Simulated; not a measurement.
# GeH₄O (triplet): one geometry, many settings at distance Ge1–H5 along a hydrogen transfer = 1.427 Å

What do other methods and options give for GeH₄O (triplet) at this geometry, and how long do they take?

Computed with an electronic-structure code, Gaussian basis. Level: the settings change from run to run.

15 further runs of the same task are left out: 13 that didn't finish, 2 set aside as unsound or not needed.

### Step 1. What is computed

The geometry derives from fragments relaxed apart (PBE0/def2-TZVP) and kept rigid, so it is no stationary point. A hydrogen atom is moved between rigid fragments. No spin-orbit coupling is included. The filled d shell of Ge may be among the frozen orbitals whatever the setting's name suggests; the logs give the count.

6 atoms, charge 0, spin multiplicity 3.

Atoms are counted from 1 here; the program's logs count them from 0.

Bond lengths: Ge1–H2 1.534 Å, Ge1–H3 1.534 Å, Ge1–H4 1.534 Å, Ge1–H5 1.427 Å. Angles: H2–Ge1–H3 109.5°, H2–Ge1–H4 109.5°, H2–Ge1–H5 109.5°, H3–Ge1–H4 109.5°, H3–Ge1–H5 109.5°, H4–Ge1–H5 109.5°.

### Step 2. MP2 on ROHF/cc-pVDZ

The input, in.yaml:

```yaml
crystal:
  periodic: [false, false, false]
  atoms:
    - {symbol: Ge, position_ang: [-0.560108, 0.000000, 0.000000]}
    - {symbol: H, position_ang: [-1.071558, 1.446599, 0.000000]}
    - {symbol: H, position_ang: [-1.071558, -0.723300, 1.252792]}
    - {symbol: H, position_ang: [-1.071558, -0.723299, -1.252792]}
    - {symbol: H, position_ang: [0.866892, 0.000000, 0.000000]}
    - {symbol: O, position_ang: [2.690892, 0.000000, 0.000000]}
basis:
  gaussian: {orbitals: cc-pVDZ}
magnetization: {spin_polarized: false, initial_magnetization: 2}
correlation: {method: mp2, electrons: outside_noble_gas}
```

Command:

```console
dft run in.yaml --threads 1 --pin off --events-out ev --progress --plain --max-ram 2393MiB
```

The log of the run:

```text
Functional definition: HF
  name "HF"
  cite "Fock, Z. Phys. 61, 126 (1930) doi:10.1007/BF01340294"
  parent pbe
  exchange = exact_x
  correlation = 0
624 factors; integrals over basis functions are off by at most 1.2e-3 eV
mean field evaluation 1: about -58566.7268 eV, gradient 1.5e1 eV
mean field evaluation 2: about -58566.7425 eV, gradient 1.5e1 eV
mean field evaluation 4: about -58570.0351 eV, gradient 3.8e0 eV
mean field evaluation 8: about -58570.1661 eV, gradient 8.1e-1 eV
mean field evaluation 16: about -58570.1763 eV, gradient 1.4e-6 eV
mean field evaluation 32: about -58569.9271 eV, gradient 1.3e-1 eV
mean field evaluation 64: about -58570.0243 eV, gradient 2.7e0 eV
mean field evaluation 96: about -58561.8501 eV, gradient 2.0e1 eV
mean field evaluation 128: about -58570.1763 eV, gradient 9.3e-4 eV
mean field -58570.17633157 eV, -2152.4142798937 hartree, gradient 1.3e-6 eV, S^2 2.000000; 10 other end points of the search recorded, 0 dependent functions left out
mean field evaluation 160: about -58570.3183 eV, gradient 2.9e-4 eV
mean field evaluation 192: about -58570.3182 eV, gradient 6.5e-3 eV
15 core orbitals not correlated: weight in the atoms' cores, before any rotation towards them, 0.999 or more for the frozen orbitals, at most 0.001 for the correlated occupied ones
reference -58570.17633157 eV, -2152.4142798937 hartree; 8, 6 occupied and 38, 40 virtual orbitals, 624 factors
second order -5.98066647 eV of doubles, -0.09977649 eV of singles
Total energy: -58576.25677453 eV, -2152.6377320510 hartree
```

Wall time 12 s (1 thread of Intel Xeon Platinum 8375C at 2.90GHz, shared host).

### Step 3. NEVPT2(10,8)/STO-3G

Edit in.yaml of step 2 so:

```diff
@@ -10,4 +10,5 @@
 basis:
-  gaussian: {orbitals: cc-pVDZ}
+  gaussian: {orbitals: STO-3G}
 magnetization: {spin_polarized: false, initial_magnetization: 2}
-correlation: {method: mp2, electrons: outside_noble_gas}
+hamiltonian: {pseudopotentials: {relativity: none}}
+correlation: {method: sc_nevpt2, electrons: outside_noble_gas, active_space: {window: {electrons: 10, orbitals: 8}}}
```

Same command.

The log of the run (excerpt; [...] marks lines left out):

```text
Functional definition: HF
  name "HF"
  cite "Fock, Z. Phys. 61, 126 (1930) doi:10.1007/BF01340294"
  parent pbe
[...]
299 factors; integrals over basis functions are off by at most 3.4e-5 eV
[...]
mean field -57902.38290574 eV, -2127.8733241413 hartree, gradient 2.4e-6 eV, S^2 2.000000; 11 other end points of the search recorded, 0 dependent functions left out
reference -57902.38290574 eV, -2127.8733241413 hartree; 23, 21 occupied and 4, 6 virtual orbitals, 299 factors
state -57903.23176709 eV, -2127.9045192205 hartree
state -57903.23176709 eV, -2127.9045192205 hartree; corrected -57903.70297743 eV, -2127.9218358808 hartree
Total energy: -57903.70297743 eV, -2127.9218358808 hartree
```

It took 16 s on 1 thread of Intel Xeon Platinum 8375C at 2.90GHz, shared host.

From the report: 3,136 determinants; active occupations 2.00, 2.00, 1.98, 1.97, 1.00, 1.00, 0.03, 0.02.

### Step 4. MP2 on UHF/cc-pVDZ

Edit in.yaml of step 3 so:

```diff
@@ -10,5 +10,5 @@
 basis:
-  gaussian: {orbitals: STO-3G}
-magnetization: {spin_polarized: false, initial_magnetization: 2}
-hamiltonian: {pseudopotentials: {relativity: none}}
-correlation: {method: sc_nevpt2, electrons: outside_noble_gas, active_space: {window: {electrons: 10, orbitals: 8}}}
+  gaussian: {orbitals: cc-pVDZ}
+magnetization: {spin_polarized: true, initial_magnetization: 2}
+correlation: {method: mp2, electrons: outside_noble_gas}
+accuracy: high
```

Launched as before.

The log of the run (excerpt; [...] marks lines left out):

```text
Functional definition: HF
  name "HF"
  cite "Fock, Z. Phys. 61, 126 (1930) doi:10.1007/BF01340294"
  parent pbe
[...]
1297 factors; integrals over basis functions are off by at most 9.2e-9 eV
[...]
mean field -58570.31842235 eV, -2152.4195016338 hartree, gradient 9.4e-9 eV, S^2 2.006429; 8 other end points of the search recorded, 0 dependent functions left out
15 core orbitals not correlated: weight in the atoms' cores, before any rotation towards them, 0.999 or more for the frozen orbitals, at most 0.001 for the correlated occupied ones
reference -58570.31842235 eV, -2152.4195016338 hartree; 8, 6 occupied and 38, 40 virtual orbitals, 1297 factors
second order -5.94293562 eV of doubles, -0.00000000 eV of singles
Total energy: -58576.26135798 eV, -2152.6379004897 hartree
```

Run time: 13 s. Hardware: 1 thread of Intel Xeon Platinum 8375C at 2.90GHz, shared host.

From the report: ⟨S²⟩ of the determinant 2.006 (pure triplet: 2.00).

### Step 5. BCCD(T)/6-31G

Edit in.yaml of step 4 so:

```diff
@@ -10,5 +10,5 @@
 basis:
-  gaussian: {orbitals: cc-pVDZ}
-magnetization: {spin_polarized: true, initial_magnetization: 2}
-correlation: {method: mp2, electrons: outside_noble_gas}
-accuracy: high
+  gaussian: {orbitals: 6-31G}
+magnetization: {spin_polarized: false, initial_magnetization: 2}
+hamiltonian: {xc: {name: PBE0}}
+correlation: {method: bccd_t, electrons: outside_noble_gas}
```

The command is unchanged.

The log of the run (excerpt; [...] marks lines left out):

```text
Functional definition: PBE0
  name "PBE0"
  cite "Adamo & Barone, J. Chem. Phys. 110, 6158 (1999) doi:10.1063/1.478522"
  cite "Perdew, Burke & Ernzerhof, Phys. Rev. Lett. 77, 3865 (1996) doi:10.1103/PhysRevLett.77.3865"
  parent pbe
[...]
453 factors; integrals over basis functions are off by at most 5.6e-4 eV
[...]
mean field -58606.00240886 eV, -2153.7308639503 hartree, gradient 6.5e-11 eV, S^2 2.000000; 5 other end points of the search recorded, 0 dependent functions left out
[...]
15 core orbitals not correlated: weight in the atoms' cores, before any rotation towards them, 0.996 or more for the frozen orbitals, at most 0.001 for the correlated occupied ones
reference -58560.59081029 eV, -2152.0620184842 hartree; 8, 6 occupied and 23, 25 virtual orbitals, 453 factors
second order -3.30639576 eV of doubles, -0.28772340 eV of singles
cycle   1  -4.09886228 eV  change   -5.1e-1 eV  update   5.5e-2
[...]
cycle  10  -4.34167523 eV  change    5.6e-6 eV  update   8.8e-6
perturbative correction -0.04471180 eV, -0.0016431284 hartree
Total energy: -58564.97719733 eV, -2152.2232152346 hartree
```

It took 25 s on 1 thread of Intel Xeon Platinum 8375C at 2.90GHz, shared host.

From the report: correlation -4.3864 eV; largest double amplitude 0.05.

### Step 6. The runs in one table

Where basis and cores are those of an earlier UCCSDT(Q)/cc-pVDZ run (-58577.6025 eV), and the state is the same kind, the miss against it is given.

```tsv
level	correlated	functions	energy (eV)	from UCCSDT(Q) (meV)	time
MP2 on ROHF/cc-pVDZ	outside noble gas	61	-58576.2568	1345.8	12 s
NEVPT2(10,8)/STO-3G	outside noble gas	27	-57903.7030		16 s
MP2 on UHF/cc-pVDZ	outside noble gas	61	-58576.2614	1341.2	13 s
BCCD(T)/6-31G (on PBE0 orbitals)	outside noble gas	46	-58564.9772		25 s
```

### Step 7. Summary of results

```
quantity                                   value
    runs                                       4
quickest               MP2 on ROHF/cc-pVDZ, 12 s
 slowest  BCCD(T)/6-31G (on PBE0 orbitals), 25 s
```

In words: Total energies in different bases, with other cores or another treatment of relativity can't be set against each other. BCCD(T)/6-31G (on PBE0 orbitals) took 2 times as long as MP2 on ROHF/cc-pVDZ; the jobs differ in more than the method. Among the correlated runs with a miss given, it spans +1341 to +1346 meV.
